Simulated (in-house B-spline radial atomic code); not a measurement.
# Bk⁹⁺: excited configurations

How much energy does it take to promote electrons of Bk⁹⁺ to other shells? Each configuration is solved by itself and compared with the reference.

Program: in-house B-spline radial atomic code version 1. Level of theory: Dirac-Hartree-Fock, average of configuration, Fermi nucleus, basis-set limit. These are calculated values, not measurements, unless marked.

## 1. Starting point

| Quantity | Value |
| --- | --- |
| element | berkelium (Z = 97) |
| charge | +9 |
| electrons | 88 |
| configuration | [Xe] 4f14 5d10 5f6 6s2 6p2 |
| Hamiltonian | Dirac-Coulomb |
| nucleus | Fermi, rms radius 5.815 fm |

The outer shells:

[Xe] 4f14 5d10 5f6 6s2 6p2
```
[Xe] core
4f [↑↓][↑↓][↑↓][↑↓][↑↓][↑↓][↑↓]
5d [↑↓][↑↓][↑↓][↑↓][↑↓]
5f [↑ ][↑ ][↑ ][↑ ][↑ ][↑ ][  ]
6s [↑↓]
6p [↑ ][↑ ][  ]
```

The boxes draw the filling by Hund's rule, which heavy ions in jj coupling don't follow; these runs average over all states of the configuration.

The run's settings:

```ini
Z = 97
electrons = 88.0
configuration = [Xe] 4f14 5d10 5f6 6s2 6p2
hamiltonian = dirac
method = hf
spin_polarised = False
nucleus = fermi
rms_radius = 5.815319278795736
mass_number = 247
atomic_mass = 247.070305889
speed_of_light = 137.035999084
```

From the earlier run of the reference: total energy -32163.027097 hartree. Levels, eight at most:

```tsv
orbital	occupation	energy (eV)	<r> (bohr)
5p3/2	4	-396.69	0.6998
5d3/2	4	-278.68	0.7639
5d5/2	6	-266.32	0.7895
6s1/2	2	-182.52	1.242
6p1/2	0.666667	-157.87	1.330
6p3/2	1.33333	-139.82	1.479
5f5/2	2.57143	-139.12	0.9962
5f7/2	3.42857	-137.37	1.012
```

## 2. [Xe] 4f14 5d9 5f6 6s2 6p2 7f1

The settings differ from step 1 so:

```diff
@@ -2,3 +2,3 @@
 electrons = 88.0
-configuration = [Xe] 4f14 5d10 5f6 6s2 6p2
+configuration = [Xe] 4f14 5d9 5f6 6s2 6p2 7f1
 hamiltonian = dirac
```

Main fields of the result record, rounded:

```text
{
  "status": "converged",
  "scf [iteration, energy, orbital gradient]": [
    [1, -32123.3169906, 2.18],
    [2, -32148.8191876, 0.636],
    [3, -32154.3680169, 0.184],
    [4, -32154.7999533, 0.0673],
    [5, -32154.8448887, 0.0224],
    [6, -32154.8502371, 0.00575],
    [7, -32154.8507109, 0.000293],
    [8, -32154.8507118, 5.27e-05],
    [9, -32154.8507119, 1.61e-06],
    [10, -32154.8507119, 3.34e-07]
  ],
  "energy [hartree]": {"total": -32154.8507119, "kinetic": 40522.7740787, "nuclear": -83580.0371545, "coulomb": 11406.8834137, "exact_exchange": -504.471049739},
  "breit [hartree]": {"gaunt": 51.04531, "retardation": -5.346728, "frequency_dependence": -1.300689},
  "qed [hartree]": {"self_energy": 42.82697, "uehling": -11.62413, "wichmann_kroll": 0.655298},
  "recoil [hartree]": 0.03950746,
  "total_with_corrections [hartree]": -32078.5551773,
  "orbitals [hartree, bohr; first row names the columns]": [
    ["name", "occ", "eps", "<r>"],
    ["1s1/2", 2.0, -4877.128, 0.012602],
    ["2s1/2", 2.0, -941.68429, 0.052006],
    ["2p1/2", 2.0, -909.02568, 0.041829],
    ["2p3/2", 4.0, -725.21981, 0.052727],
    ["3s1/2", 2.0, -249.28547, 0.13564],
    ["3p1/2", 2.0, -234.39206, 0.12712],
    ["3p3/2", 4.0, -191.04635, 0.14657],
    ["3d3/2", 4.0, -167.90636, 0.12618],
    ["3d5/2", 6.0, -159.45051, 0.13184],
    ["4s1/2", 2.0, -71.400685, 0.29335],
    ["4p1/2", 2.0, -64.521956, 0.29098],
    ["4p3/2", 4.0, -52.776908, 0.32738],
    ["4d3/2", 4.0, -41.903168, 0.32252],
    ["4d5/2", 6.0, -39.771454, 0.33334],
    ["5s1/2", 2.0, -21.046122, 0.6027],
    ["5p1/2", 2.0, -18.148776, 0.62314],
    ["5p3/2", 4.0, -15.170299, 0.69648],
    ["4f5/2", 6.0, -25.440117, 0.31793],
    ["4f7/2", 8.0, -24.868082, 0.32312],
    ["5d3/2", 3.6, -10.850277, 0.75741],
    ["5d5/2", 5.4, -10.389433, 0.78211],
    ["5f5/2", 2.5714, -5.6308877, 0.96845],
    ["5f7/2", 3.4286, -5.5616397, 0.98283],
    ["6s1/2", 2.0, -7.1431828, 1.2215],
    ["6p1/2", 0.66667, -6.2111772, 1.3028],
    ["6p3/2", 1.3333, -5.5058667, 1.4438],
    ["7f5/2", 0.42857, -1.6879485, 3.9097],
    ["7f7/2", 0.57143, -1.6801291, 3.9315]
  ],
  "sum_r [bohr^k]": {"-1": 861.8748, "1": 40.29854, "2": 45.58929},
  "energy_minus_base [hartree]": 8.17638503,
  "energy_minus_base_with_corrections [hartree]": 8.17144775
}
```

It took 1.6 s on 1 thread, shared host.

energy_minus_base is the energy less that of the reference run.

## 3. [Xe] 4f13 5d10 5f6 6s2 6p2 8d1

The settings differ from step 2 so:

```diff
@@ -2,3 +2,3 @@
 electrons = 88.0
-configuration = [Xe] 4f14 5d9 5f6 6s2 6p2 7f1
+configuration = [Xe] 4f13 5d10 5f6 6s2 6p2 8d1
 hamiltonian = dirac
```

Result record:

```text
{
  "status": "converged",
  "scf [iteration, energy, orbital gradient]": [
    [1, -32104.4746798, 2.18],
    [2, -32132.4578033, 0.712],
    [3, -32140.0762214, 0.2],
    [4, -32140.6229701, 0.0716],
    [5, -32140.670235, 0.0249],
    [6, -32140.6775294, 0.00618],
    [7, -32140.678251, 0.000337],
    [8, -32140.6782516, 6.03e-05],
    [9, -32140.6782517, 1.6e-06],
    [10, -32140.6782517, 2.94e-07]
  ],
  "energy [hartree]": {"total": -32140.6782517, "kinetic": 40511.93587, "nuclear": -83498.8033834, "coulomb": 11348.5180298, "exact_exchange": -502.328768065},
  "breit [hartree]": {"gaunt": 51.06004, "retardation": -5.350439, "frequency_dependence": -1.301573},
  "qed [hartree]": {"self_energy": 42.8338, "uehling": -11.62528, "wichmann_kroll": 0.6553628},
  "recoil [hartree]": 0.03951844,
  "total_with_corrections [hartree]": -32064.3668232,
  "orbitals [hartree, bohr; first row names the columns]": [
    ["name", "occ", "eps", "<r>"],
    ["1s1/2", 2.0, -4877.987, 0.012602],
    ["2s1/2", 2.0, -942.62726, 0.052009],
    ["2p1/2", 2.0, -909.94726, 0.041832],
    ["2p3/2", 4.0, -726.1666, 0.052731],
    ["3s1/2", 2.0, -250.33801, 0.13563],
    ["3p1/2", 2.0, -235.43612, 0.12712],
    ["3p3/2", 4.0, -192.08818, 0.14654],
    ["3d3/2", 4.0, -168.93847, 0.12615],
    ["3d5/2", 6.0, -160.48545, 0.1318],
    ["4s1/2", 2.0, -72.21242, 0.29266],
    ["4p1/2", 2.0, -65.32903, 0.29019],
    ["4p3/2", 4.0, -53.499864, 0.32627],
    ["4d3/2", 4.0, -42.619196, 0.32074],
    ["4d5/2", 6.0, -40.465873, 0.33137],
    ["5s1/2", 2.0, -21.374505, 0.59897],
    ["5p1/2", 2.0, -18.474268, 0.61876],
    ["5p3/2", 4.0, -15.438478, 0.69119],
    ["4f5/2", 5.5714, -26.236086, 0.31513],
    ["4f7/2", 7.4286, -25.655446, 0.32018],
    ["5d3/2", 4.0, -11.043816, 0.75014],
    ["5d5/2", 6.0, -10.568779, 0.77473],
    ["5f5/2", 2.5714, -5.7697944, 0.9524],
    ["5f7/2", 3.4286, -5.6971758, 0.96684],
    ["6s1/2", 2.0, -7.2259933, 1.2145],
    ["6p1/2", 0.66667, -6.2883638, 1.2947],
    ["6p3/2", 1.3333, -5.5749979, 1.4355],
    ["8d3/2", 0.4, -1.5471664, 4.628],
    ["8d5/2", 0.6, -1.5270792, 4.6918]
  ],
  "sum_r [bohr^k]": {"-1": 861.0373, "1": 41.19262, "2": 52.60786},
  "energy_minus_base [hartree]": 22.3488452,
  "energy_minus_base_with_corrections [hartree]": 22.3598018
}
```

It took 1.6 s on 1 thread, shared host.

Radial density 4πr²n(r) and radial functions P(r) = rR(r):

```tsv
r (bohr)	4πr²n	5f7/2	6p3/2	8d5/2
0.00179	60.28	0.0000	0.0053	0.0000
0.00289	96.08	0.0000	0.0122	0.0001
0.00468	134.6	0.0000	0.0275	0.0003
0.00756	155.1	0.0001	0.0583	0.0012
0.0122	143.6	0.0004	0.1118	0.0042
0.0198	138.7	0.0022	0.1816	0.0135
0.0319	181.4	0.0111	0.2074	0.0369
0.0516	173.6	0.0487	0.0691	0.0797
0.0834	165.9	0.1696	-0.2224	0.1079
0.135	166.5	0.4206	-0.1915	0.0259
0.218	123.5	0.5991	0.3365	-0.1357
0.352	100.2	0.1804	0.0798	-0.0392
0.569	47.26	-0.7699	-0.5924	0.2187
0.921	26.89	-1.1088	0.3821	-0.0681
1.49	6.104	-0.5628	1.0030	-0.2837
2.41	0.3810	-0.0892	0.2957	0.3882
3.89	0.08222	-0.0023	0.0107	-0.2695
6.28	0.1616	0.0000	0.0000	-0.4088
10.2	0.0001414	0.0000	0.0000	-0.0125
16.4	3.493e-11	0.0000	0.0000	0.0000
```

Clear maxima of the radial density (full grid of the record): 0.0076, 0.041, 0.11, 0.28, 4.9 bohr.

## 4. Configuration [Xe] 4f14 5d9 5f6 6s2 6p3

The settings differ from step 3 so:

```diff
@@ -2,3 +2,3 @@
 electrons = 88.0
-configuration = [Xe] 4f13 5d10 5f6 6s2 6p2 8d1
+configuration = [Xe] 4f14 5d9 5f6 6s2 6p3
 hamiltonian = dirac
```

Result record:

```text
{
  "status": "converged",
  "scf [iteration, energy, orbital gradient]": [
    [1, -32127.8850214, 2.18],
    [2, -32152.0239553, 0.655],
    [3, -32158.100827, 0.182],
    [4, -32158.5547678, 0.0643],
    [5, -32158.5985617, 0.0222],
    [6, -32158.6044646, 0.00566],
    [7, -32158.6050343, 0.000351],
    [8, -32158.6050354, 7.08e-05],
    [9, -32158.6050355, 1.85e-06],
    [10, -32158.6050355, 3.38e-07]
  ],
  "energy [hartree]": {"total": -32158.6050355, "kinetic": 40527.3431052, "nuclear": -83620.9162891, "coulomb": 11440.0190887, "exact_exchange": -505.050940248},
  "breit [hartree]": {"gaunt": 51.05409, "retardation": -5.348019, "frequency_dependence": -1.30113},
  "qed [hartree]": {"self_energy": 42.82769, "uehling": -11.62411, "wichmann_kroll": 0.6553002},
  "recoil [hartree]": 0.03950702,
  "total_with_corrections [hartree]": -32082.3016998,
  "orbitals [hartree, bohr; first row names the columns]": [
    ["name", "occ", "eps", "<r>"],
    ["1s1/2", 2.0, -4876.7108, 0.012602],
    ["2s1/2", 2.0, -941.2849, 0.052007],
    ["2p1/2", 2.0, -908.62391, 0.04183],
    ["2p3/2", 4.0, -724.82144, 0.052727],
    ["3s1/2", 2.0, -248.89953, 0.13564],
    ["3p1/2", 2.0, -234.00629, 0.12712],
    ["3p3/2", 4.0, -190.66145, 0.14657],
    ["3d3/2", 4.0, -167.51884, 0.12618],
    ["3d5/2", 6.0, -159.0634, 0.13184],
    ["4s1/2", 2.0, -71.020287, 0.29335],
    ["4p1/2", 2.0, -64.142525, 0.29097],
    ["4p3/2", 4.0, -52.397999, 0.32738],
    ["4d3/2", 4.0, -41.522161, 0.32255],
    ["4d5/2", 6.0, -39.390602, 0.33336],
    ["5s1/2", 2.0, -20.678603, 0.60274],
    ["5p1/2", 2.0, -17.782635, 0.62319],
    ["5p3/2", 4.0, -14.805862, 0.69689],
    ["4f5/2", 6.0, -25.058436, 0.31797],
    ["4f7/2", 8.0, -24.486385, 0.32316],
    ["5d3/2", 3.6, -10.485901, 0.75908],
    ["5d5/2", 5.4, -10.025305, 0.78392],
    ["5f5/2", 2.5714, -5.2825487, 0.97879],
    ["5f7/2", 3.4286, -5.2133972, 0.99382],
    ["6s1/2", 2.0, -6.8756142, 1.2322],
    ["6p1/2", 1.0, -5.9152465, 1.316],
    ["6p3/2", 2.0, -5.2252957, 1.4625]
  ],
  "sum_r [bohr^k]": {"-1": 862.2962, "1": 37.92812, "2": 30.93902},
  "energy_minus_base [hartree]": 4.42206145,
  "energy_minus_base_with_corrections [hartree]": 4.42492523
}
```

It took 1.4 s on 1 thread, shared host.

## 5. Configuration [Xe] 4f14 5d10 5f6 6s2 6p1 7d1

The settings differ from step 4 so:

```diff
@@ -2,3 +2,3 @@
 electrons = 88.0
-configuration = [Xe] 4f14 5d9 5f6 6s2 6p3
+configuration = [Xe] 4f14 5d10 5f6 6s2 6p1 7d1
 hamiltonian = dirac
```

Result record:

```text
{
  "status": "converged",
  "scf [iteration, energy, orbital gradient]": [
    [1, -32129.7518801, 2.18],
    [2, -32153.4858902, 0.635],
    [3, -32159.4671871, 0.178],
    [4, -32159.8955841, 0.0625],
    [5, -32159.9357837, 0.0216],
    [6, -32159.941281, 0.00521],
    [7, -32159.9418168, 0.000274],
    [8, -32159.9418175, 5.41e-05],
    [9, -32159.9418176, 1.5e-06],
    [10, -32159.9418176, 2.94e-07]
  ],
  "energy [hartree]": {"total": -32159.9418176, "kinetic": 40526.5870943, "nuclear": -83621.6335783, "coulomb": 11441.2433322, "exact_exchange": -506.138665762},
  "breit [hartree]": {"gaunt": 51.04556, "retardation": -5.346941, "frequency_dependence": -1.300072},
  "qed [hartree]": {"self_energy": 42.82371, "uehling": -11.62345, "wichmann_kroll": 0.6552567},
  "recoil [hartree]": 0.03950233,
  "total_with_corrections [hartree]": -32083.6482575,
  "orbitals [hartree, bohr; first row names the columns]": [
    ["name", "occ", "eps", "<r>"],
    ["1s1/2", 2.0, -4876.6833, 0.012602],
    ["2s1/2", 2.0, -941.22545, 0.052007],
    ["2p1/2", 2.0, -908.56697, 0.04183],
    ["2p3/2", 4.0, -724.7614, 0.052728],
    ["3s1/2", 2.0, -248.85016, 0.13564],
    ["3p1/2", 2.0, -233.95399, 0.12713],
    ["3p3/2", 4.0, -190.61267, 0.14658],
    ["3d3/2", 4.0, -167.47051, 0.12618],
    ["3d5/2", 6.0, -159.01584, 0.13184],
    ["4s1/2", 2.0, -70.98683, 0.29339],
    ["4p1/2", 2.0, -64.108781, 0.29102],
    ["4p3/2", 4.0, -52.366337, 0.32746],
    ["4d3/2", 4.0, -41.49966, 0.32226],
    ["4d5/2", 6.0, -39.368822, 0.33306],
    ["5s1/2", 2.0, -20.70566, 0.60442],
    ["5p1/2", 2.0, -17.829358, 0.62534],
    ["5p3/2", 4.0, -14.876997, 0.69936],
    ["4f5/2", 6.0, -25.031068, 0.31815],
    ["4f7/2", 8.0, -24.45943, 0.32335],
    ["5d3/2", 4.0, -10.540141, 0.7622],
    ["5d5/2", 6.0, -10.085708, 0.78773],
    ["5f5/2", 2.5714, -5.3946053, 0.98611],
    ["5f7/2", 3.4286, -5.3305016, 1.0012],
    ["6s1/2", 2.0, -6.9144186, 1.2316],
    ["6p1/2", 0.33333, -6.0381048, 1.3168],
    ["6p3/2", 0.66667, -5.3602061, 1.4604],
    ["7d3/2", 0.4, -2.2800173, 3.0844],
    ["7d5/2", 0.6, -2.2437165, 3.1375]
  ],
  "sum_r [bohr^k]": {"-1": 862.3036, "1": 39.08559, "2": 38.11924},
  "energy_minus_base [hartree]": 3.08527934,
  "energy_minus_base_with_corrections [hartree]": 3.07836752
}
```

Run time: 1.5 s. Hardware: 1 thread, shared host.

## 6. Configuration [Xe] 4f14 5d10 5f5 6s2 6p2 9d1

The settings differ from step 5 so:

```diff
@@ -2,3 +2,3 @@
 electrons = 88.0
-configuration = [Xe] 4f14 5d10 5f6 6s2 6p1 7d1
+configuration = [Xe] 4f14 5d10 5f5 6s2 6p2 9d1
 hamiltonian = dirac
```

Result record:

```text
{
  "status": "converged",
  "scf [iteration, energy, orbital gradient]": [
    [1, -32129.774403, 2.18],
    [2, -32153.6541545, 0.607],
    [3, -32158.6776448, 0.171],
    [4, -32159.0672555, 0.0627],
    [5, -32159.1069542, 0.021],
    [6, -32159.1119357, 0.00513],
    [7, -32159.1123881, 0.000298],
    [8, -32159.1123886, 5.14e-05],
    [9, -32159.1123886, 1.23e-06],
    [10, -32159.1123886, 2.04e-07]
  ],
  "energy [hartree]": {"total": -32159.1123886, "kinetic": 40527.2526579, "nuclear": -83590.3035728, "coulomb": 11409.6263318, "exact_exchange": -505.687805666},
  "breit [hartree]": {"gaunt": 51.05772, "retardation": -5.348672, "frequency_dependence": -1.300689},
  "qed [hartree]": {"self_energy": 42.82635, "uehling": -11.62384, "wichmann_kroll": 0.655282},
  "recoil [hartree]": 0.03950478,
  "total_with_corrections [hartree]": -32082.8067425,
  "orbitals [hartree, bohr; first row names the columns]": [
    ["name", "occ", "eps", "<r>"],
    ["1s1/2", 2.0, -4877.0175, 0.012602],
    ["2s1/2", 2.0, -941.58997, 0.052007],
    ["2p1/2", 2.0, -908.92609, 0.04183],
    ["2p3/2", 4.0, -725.12713, 0.052729],
    ["3s1/2", 2.0, -249.23883, 0.13564],
    ["3p1/2", 2.0, -234.34173, 0.12713],
    ["3p3/2", 4.0, -191.00131, 0.14658],
    ["3d3/2", 4.0, -167.85525, 0.12618],
    ["3d5/2", 6.0, -159.40147, 0.13184],
    ["4s1/2", 2.0, -71.370214, 0.29336],
    ["4p1/2", 2.0, -64.492489, 0.29098],
    ["4p3/2", 4.0, -52.747584, 0.32741],
    ["4d3/2", 4.0, -41.878326, 0.32223],
    ["4d5/2", 6.0, -39.747003, 0.33301],
    ["5s1/2", 2.0, -21.071195, 0.60355],
    ["5p1/2", 2.0, -18.188925, 0.62418],
    ["5p3/2", 4.0, -15.223379, 0.69769],
    ["4f5/2", 6.0, -25.407779, 0.31809],
    ["4f7/2", 8.0, -24.835906, 0.32328],
    ["5d3/2", 4.0, -10.861063, 0.75958],
    ["5d5/2", 6.0, -10.401706, 0.78459],
    ["5f5/2", 2.1429, -5.6992398, 0.97355],
    ["5f7/2", 2.8571, -5.631948, 0.98804],
    ["6s1/2", 2.0, -7.2193568, 1.2241],
    ["6p1/2", 0.66667, -6.2897191, 1.3056],
    ["6p3/2", 1.3333, -5.5884156, 1.4465],
    ["9d3/2", 0.4, -1.1090821, 6.5299],
    ["9d5/2", 0.6, -1.0969401, 6.6047]
  ],
  "sum_r [bohr^k]": {"-1": 861.9806, "1": 42.81472, "2": 76.24566},
  "energy_minus_base [hartree]": 3.91470827,
  "energy_minus_base_with_corrections [hartree]": 3.91988255
}
```

Wall time 1.6 s (1 thread, shared host).

## 7. Configuration [Xe] 4f14 5d10 5f5 6s2 6p2 7p1

The settings differ from step 6 so:

```diff
@@ -2,3 +2,3 @@
 electrons = 88.0
-configuration = [Xe] 4f14 5d10 5f5 6s2 6p2 9d1
+configuration = [Xe] 4f14 5d10 5f5 6s2 6p2 7p1
 hamiltonian = dirac
```

Result record:

```text
{
  "status": "converged",
  "scf [iteration, energy, orbital gradient]": [
    [1, -32131.8058059, 2.18],
    [2, -32155.5069563, 0.611],
    [3, -32160.4641328, 0.17],
    [4, -32160.8498855, 0.0623],
    [5, -32160.8900698, 0.0208],
    [6, -32160.8949026, 0.00505],
    [7, -32160.895325, 0.000317],
    [8, -32160.8953256, 5.17e-05],
    [9, -32160.8953256, 1.29e-06],
    [10, -32160.8953256, 1.97e-07]
  ],
  "energy [hartree]": {"total": -32160.8953256, "kinetic": 40529.3112743, "nuclear": -83615.0689473, "coulomb": 11430.6091342, "exact_exchange": -505.746786728},
  "breit [hartree]": {"gaunt": 51.06038, "retardation": -5.349067, "frequency_dependence": -1.300834},
  "qed [hartree]": {"self_energy": 42.8267, "uehling": -11.62387, "wichmann_kroll": 0.6552845},
  "recoil [hartree]": 0.03950661,
  "total_with_corrections [hartree]": -32084.5872324,
  "orbitals [hartree, bohr; first row names the columns]": [
    ["name", "occ", "eps", "<r>"],
    ["1s1/2", 2.0, -4876.764, 0.012602],
    ["2s1/2", 2.0, -941.34191, 0.052007],
    ["2p1/2", 2.0, -908.67733, 0.04183],
    ["2p3/2", 4.0, -724.87933, 0.052729],
    ["3s1/2", 2.0, -248.99412, 0.13564],
    ["3p1/2", 2.0, -234.09707, 0.12713],
    ["3p3/2", 4.0, -190.75691, 0.14658],
    ["3d3/2", 4.0, -167.61008, 0.12618],
    ["3d5/2", 6.0, -159.1564, 0.13184],
    ["4s1/2", 2.0, -71.127768, 0.29336],
    ["4p1/2", 2.0, -64.250222, 0.29098],
    ["4p3/2", 4.0, -52.505733, 0.32742],
    ["4d3/2", 4.0, -41.635677, 0.32224],
    ["4d5/2", 6.0, -39.504459, 0.33303],
    ["5s1/2", 2.0, -20.833855, 0.60359],
    ["5p1/2", 2.0, -17.951923, 0.62423],
    ["5p3/2", 4.0, -14.987542, 0.69783],
    ["4f5/2", 6.0, -25.165062, 0.31811],
    ["4f7/2", 8.0, -24.593218, 0.3233],
    ["5d3/2", 4.0, -10.625475, 0.76],
    ["5d5/2", 6.0, -10.166475, 0.78507],
    ["5f5/2", 2.1429, -5.4682145, 0.97576],
    ["5f7/2", 2.8571, -5.4012208, 0.99038],
    ["6s1/2", 2.0, -7.0002595, 1.2253],
    ["6p1/2", 0.66667, -6.0735106, 1.3009],
    ["6p3/2", 1.3333, -5.3765282, 1.4422],
    ["7p1/2", 0.33333, -3.031626, 2.4788],
    ["7p3/2", 0.66667, -2.8124681, 2.6775]
  ],
  "sum_r [bohr^k]": {"-1": 862.2359, "1": 38.86204, "2": 35.5712},
  "energy_minus_base [hartree]": 2.13177127,
  "energy_minus_base_with_corrections [hartree]": 2.13939258
}
```

It took 1.5 s on 1 thread, shared host.

## 8. The excitation energies

| net move | configuration | energy above the reference (eV) | with Breit, QED, recoil (eV) | largest <r> (bohr) |
| --- | --- | --- | --- | --- |
| 5f → 7p | [Xe] 4f14 5d10 5f5 6s2 6p2 7p1 | 58.008 | 58.216 | 2.68 |
| 6p → 7d | [Xe] 4f14 5d10 5f6 6s2 6p1 7d1 | 83.955 | 83.767 | 3.14 |
| 5f → 9d | [Xe] 4f14 5d10 5f5 6s2 6p2 9d1 | 106.52 | 106.67 | 6.60 |
| 5d → 6p | [Xe] 4f14 5d9 5f6 6s2 6p3 | 120.33 | 120.41 | 1.46 |
| 5d → 7f | [Xe] 4f14 5d9 5f6 6s2 6p2 7f1 | 222.49 | 222.36 | 3.93 |
| 4f → 8d | [Xe] 4f13 5d10 5f6 6s2 6p2 8d1 | 608.14 | 608.44 | 4.69 |

Quantum defects of the promoted electron, δ = n − ζ/√(−2ε) with ζ = 10 and ε its orbital energy in hartree:

| promotion | δ |
| --- | --- |
| 5f → 7p | 2.837 |
| 6p → 7d | 2.295 |
| 5f → 9d | 2.264 |
| 5d → 7f | 1.550 |
| 4f → 8d | 2.293 |

What this shows: The lowest of them is 5f → 7p at 58.008 eV and the highest 4f → 8d at 608.14 eV. 2 of them lie more than 2 % above the ionisation threshold that Koopmans' theorem gives (137.37 eV), where such states can decay by emitting an electron. Two partly filled shells share a symmetry and can mix in the average, which may lower the energy, for: 5f → 7p; 5d → 7f; 4f → 8d. These are averages over configurations, without correlation, not spectroscopic levels.
